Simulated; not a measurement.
# CdF2: a Cd vacancy

What does a Cd vacancy do to the electrons of CdF2? The defect is relaxed in a supercell and its densities are compared with the perfect crystal's.

Method: DFT PBE, scalar-relativistic, plane waves, PAW.

## 1. The system as given

Symmetry: Fm-3m, No. 225, cubic system. Conventional cell: a = 5.388 Å, b = 5.388 Å, c = 5.388 Å, α = 90.00°, β = 90.00°, γ = 90.00°. Cd (site symmetry m-3m) is surrounded by 8 F at 2.33 Å. F (site symmetry -43m) is surrounded by 4 Cd at 2.33 Å.

As a file:

```
CELL_PARAMETERS angstrom
-5.38800 5.38800 0.00000
0.00000 5.38800 5.38800
2.69400 8.08200 -5.38800
ATOMIC_POSITIONS crystal
Cd 0.00000 0.00000 0.00000
Cd 0.66667 0.33333 0.33333
Cd 0.33333 0.66667 0.66667
Cd 0.50000 0.50000 0.00000
Cd 0.16667 0.83333 0.33333
Cd 0.83333 0.16667 0.66667
Cd 0.00000 0.50000 0.00000
Cd 0.66667 0.83333 0.33333
Cd 0.33333 0.16667 0.66667
Cd 0.50000 0.00000 0.00000
Cd 0.16667 0.33333 0.33333
Cd 0.83333 0.66667 0.66667
F 0.79167 0.33333 0.08333
F 0.45833 0.66667 0.41667
F 0.12500 0.00000 0.75000
F 0.29167 0.83333 0.08333
F 0.95833 0.16667 0.41667
F 0.62500 0.50000 0.75000
F 0.79167 0.83333 0.08333
F 0.45833 0.16667 0.41667
F 0.12500 0.50000 0.75000
F 0.29167 0.33333 0.08333
F 0.95833 0.66667 0.41667
F 0.62500 0.00000 0.75000
F 0.37500 0.00000 0.25000
F 0.04167 0.33333 0.58333
F 0.70833 0.66667 0.91667
F 0.87500 0.50000 0.25000
F 0.54167 0.83333 0.58333
F 0.20833 0.16667 0.91667
F 0.37500 0.50000 0.25000
F 0.04167 0.83333 0.58333
F 0.70833 0.16667 0.91667
F 0.87500 0.00000 0.25000
F 0.54167 0.33333 0.58333
F 0.20833 0.66667 0.91667
```

The runs take a perfect supercell of 36 atoms; the defect goes to fractional position (0.000, 0.000, 0.000).

## 2. The perfect supercell

The input, input.yaml:

```yaml
crystal:
  lattice:
    - [-5.388, 5.388, 0.0]
    - [0.0, 5.388, 5.388]
    - [2.694, 8.082, -5.388]
  atoms:
    - { symbol: Cd, position: [0.0, 0.0, 0.0] }
    - { symbol: Cd, position: [0.666667, 0.333333, 0.333333] }
    - { symbol: Cd, position: [0.333333, 0.666667, 0.666667] }
    - { symbol: Cd, position: [0.5, 0.5, 0.0] }
    - { symbol: Cd, position: [0.166667, 0.833333, 0.333333] }
    - { symbol: Cd, position: [0.833333, 0.166667, 0.666667] }
    - { symbol: Cd, position: [0.0, 0.5, 0.0] }
    - { symbol: Cd, position: [0.666667, 0.833333, 0.333333] }
    - { symbol: Cd, position: [0.333333, 0.166667, 0.666667] }
    - { symbol: Cd, position: [0.5, 0.0, 0.0] }
    - { symbol: Cd, position: [0.166667, 0.333333, 0.333333] }
    - { symbol: Cd, position: [0.833333, 0.666667, 0.666667] }
    - { symbol: F, position: [0.791667, 0.333333, 0.083333] }
    - { symbol: F, position: [0.458333, 0.666667, 0.416667] }
    - { symbol: F, position: [0.125, 0.0, 0.75] }
    - { symbol: F, position: [0.291667, 0.833333, 0.083333] }
    - { symbol: F, position: [0.958333, 0.166667, 0.416667] }
    - { symbol: F, position: [0.625, 0.5, 0.75] }
    - { symbol: F, position: [0.791667, 0.833333, 0.083333] }
    - { symbol: F, position: [0.458333, 0.166667, 0.416667] }
    - { symbol: F, position: [0.125, 0.5, 0.75] }
    - { symbol: F, position: [0.291667, 0.333333, 0.083333] }
    - { symbol: F, position: [0.958333, 0.666667, 0.416667] }
    - { symbol: F, position: [0.625, 0.0, 0.75] }
    - { symbol: F, position: [0.375, 0.0, 0.25] }
    - { symbol: F, position: [0.041667, 0.333333, 0.583333] }
    - { symbol: F, position: [0.708333, 0.666667, 0.916667] }
    - { symbol: F, position: [0.875, 0.5, 0.25] }
    - { symbol: F, position: [0.541667, 0.833333, 0.583333] }
    - { symbol: F, position: [0.208333, 0.166667, 0.916667] }
    - { symbol: F, position: [0.375, 0.5, 0.25] }
    - { symbol: F, position: [0.041667, 0.833333, 0.583333] }
    - { symbol: F, position: [0.708333, 0.166667, 0.916667] }
    - { symbol: F, position: [0.875, 0.0, 0.25] }
    - { symbol: F, position: [0.541667, 0.333333, 0.583333] }
    - { symbol: F, position: [0.208333, 0.666667, 0.916667] }
basis:
  ecutwfc: 420
  fft_grid_basis: typed
kpoints:
  mp_grid: { grid: [2, 2, 2] }
hamiltonian:
  xc: pbe
scf:
  occupations: { method: gaussian, width: 0.05 }
output:
  forces: true
  stress: false
  eigenvalues: true
  bader: false
  write_density: true
  volumetric_format: npy
```

Run with:

```console
> dft run input.yaml --threads 4 --pin off --max-ram 10240MiB --backend cpu --events-out ev --progress --plain --runs-dir out
```

The log of the run, shortened:

```text
Warning: the atoms were moved onto the symmetric positions of the space group found under crystal.symmetry.tolerance 1.0e-5 (fractional; no operation is sought that the atoms, as they stand in a round, miss by more than twice it, and no atom is moved by as much as it), and the run uses [...]
Warning: RAYON_NUM_THREADS=4 ignored (pool sized by the plan → 4); use --threads N
[...]
Pseudopotentials: kind: paw
Pseudopotential: Cd, paw, valence charge 20, recommended cutoff 420 eV (normal), Cd.paw
Pseudopotential: F, paw, valence charge 7, recommended cutoff 420 eV (normal), F.paw
Functional definition: PBE
[...]
Crystal: 36 atoms, lattice volume = 469.250 Å³
Basis set: ecut = 420 eV, 9197 PW (Γ), exchange–correlation on 108×108×144 points (8 copies of the dense FFT grid, shifted against one another)
[...]
SCF iter   1: F=—  HF=-118465.614553 eV  |F-HF|=—  |Δ(HF+E_count)|=         —  Δρ=5.81e-4  dr2=2.74e-4  ethr=1.77e-3  ⟨swp⟩=5.0  Hψ=4699  notcnv=0  defer=99
[...]
SCF iter   6: F=-118465.625233 eV  HF=-118465.625233 eV  |F-HF|=9.98e-9  |Δ(HF+E_count)|=   2.94e-7  Δρ=1.73e-6  dr2=7.81e-9  ethr=2.45e-11  ⟨swp⟩=8.8  Hψ=5072  notcnv=0
[...]
SCF converged after 6 iterations
Free energy (F): -118465.625233 eV
[...]
E sigma→0 (E₀):  -118465.625233 eV
Fermi energy:    7.994695 eV
[...]
--- Forces (eV/Å), atoms counted from 1 ---
  atom   1  Cd    -0.00000000    -0.00000000     0.00000000
  atom   2  Cd     0.00000000     0.00000000     0.00000000
  atom   3  Cd     0.00000000     0.00000000    -0.00000000
  atom   4  Cd     0.00000000     0.00000000    -0.00000000
  atom   5  Cd     0.00000000    -0.00000000    -0.00000000
  atom   6  Cd     0.00000000    -0.00000000    -0.00000000
  atom   7  Cd    -0.00000000    -0.00000000     0.00000000
  atom   8  Cd     0.00000000     0.00000000    -0.00000000
[...]
--- Band table (eV; the first three rows and the last of 6) ---
[...]
```

Run time: 9.4 s. Hardware: 4 threads of Arm Neoverse V1, shared host; peak memory 2.3 GiB.

## 3. Relaxing the defect cell

Atoms within 3.2 Å of the site are nudged at random by about 0.03 Å and given small starting moments, so that symmetry and spin can break.

input.yaml, as its differences from that of step 2:

```diff
@@ -6,3 +6,2 @@
   atoms:
-    - { symbol: Cd, position: [0.0, 0.0, 0.0] }
     - { symbol: Cd, position: [0.666667, 0.333333, 0.333333] }
@@ -18,9 +17,9 @@
     - { symbol: Cd, position: [0.833333, 0.666667, 0.666667] }
-    - { symbol: F, position: [0.791667, 0.333333, 0.083333] }
+    - { symbol: F, position: [0.7886668623, 0.3396691401, 0.083634644], spin: 0.5 }
     - { symbol: F, position: [0.458333, 0.666667, 0.416667] }
-    - { symbol: F, position: [0.125, 0.0, 0.75] }
-    - { symbol: F, position: [0.291667, 0.833333, 0.083333] }
+    - { symbol: F, position: [0.1203382228, 0.008795714, 0.7521749218], spin: 0.5 }
+    - { symbol: F, position: [0.2862393682, 0.8286931663, 0.0810491238], spin: 0.5 }
     - { symbol: F, position: [0.958333, 0.166667, 0.416667] }
     - { symbol: F, position: [0.625, 0.5, 0.75] }
-    - { symbol: F, position: [0.791667, 0.833333, 0.083333] }
+    - { symbol: F, position: [0.7939059203, 0.829436263, 0.0851560893], spin: 0.5 }
     - { symbol: F, position: [0.458333, 0.166667, 0.416667] }
@@ -35,9 +34,11 @@
     - { symbol: F, position: [0.541667, 0.833333, 0.583333] }
-    - { symbol: F, position: [0.208333, 0.166667, 0.916667] }
+    - { symbol: F, position: [0.2101992188, 0.1591188928, 0.9149914308], spin: 0.5 }
     - { symbol: F, position: [0.375, 0.5, 0.25] }
     - { symbol: F, position: [0.041667, 0.833333, 0.583333] }
-    - { symbol: F, position: [0.708333, 0.166667, 0.916667] }
-    - { symbol: F, position: [0.875, 0.0, 0.25] }
+    - { symbol: F, position: [0.7037575642, 0.1648057492, 0.9221542772], spin: 0.5 }
+    - { symbol: F, position: [0.8732906007, -0.0006569979, 0.2512111515], spin: 0.5 }
     - { symbol: F, position: [0.541667, 0.333333, 0.583333] }
-    - { symbol: F, position: [0.208333, 0.666667, 0.916667] }
+    - { symbol: F, position: [0.2104118143, 0.6623554942, 0.9226023275], spin: 0.5 }
+magnetization:
+  spin_polarized: true
 basis:
@@ -54,5 +55,10 @@
   stress: false
-  eigenvalues: true
+  eigenvalues: false
   bader: false
-  write_density: true
+  write_density: false
   volumetric_format: npy
+  populations: true
+relax:
+  adjacent_minimum: "off"
+  max_steps: 30
+  f_tol: 0.05
```

Run with:

```console
> dft run input.yaml --threads 4 --pin off --max-ram 10240MiB --backend cpu --events-out ev --progress --plain --runs-dir out
```

The log of the run, shortened:

```text
settings of this run that can trade accuracy for cost: output.eigenvalues: false. Do not mix this run's numbers with those of runs without the same settings; the input reference describes each key
Warning: RAYON_NUM_THREADS=4 ignored (pool sized by the plan → 4); use --threads N
[...]
[... 2 set-up lines as earlier in the session ...]
[...]
    26      F      7.6826     0.0430
    27      F      7.6821     0.0413
    28      F      7.6175     0.1373
    29      F      7.6828     0.0428
    30      F      7.6821     0.0412
    31      F      7.6169     0.1384
    32      F      7.6402     0.1013
    33      F      7.6681     0.0658
    34      F      7.6089     0.1532
  spilling = 0.003815 (of n_electrons = 388.000000)
settings of this run that can trade accuracy for cost: output.eigenvalues: false. Do not mix this run's numbers with those of runs without the same settings; the input reference describes each key
```

It took 4.7 min on 4 threads of Arm Neoverse V1, shared host; peak memory 2.8 GiB.

| step | energy from step 1 (eV) | largest force component (eV/Å) |
| --- | --- | --- |
| 1 | 0.000 | 0.443 |
| 2 | -0.226 | 0.182 |
| 3 | -0.312 | 0.074 |
| 4 | -0.321 | 0.020 |

(Part 1 of 3 ends here.)
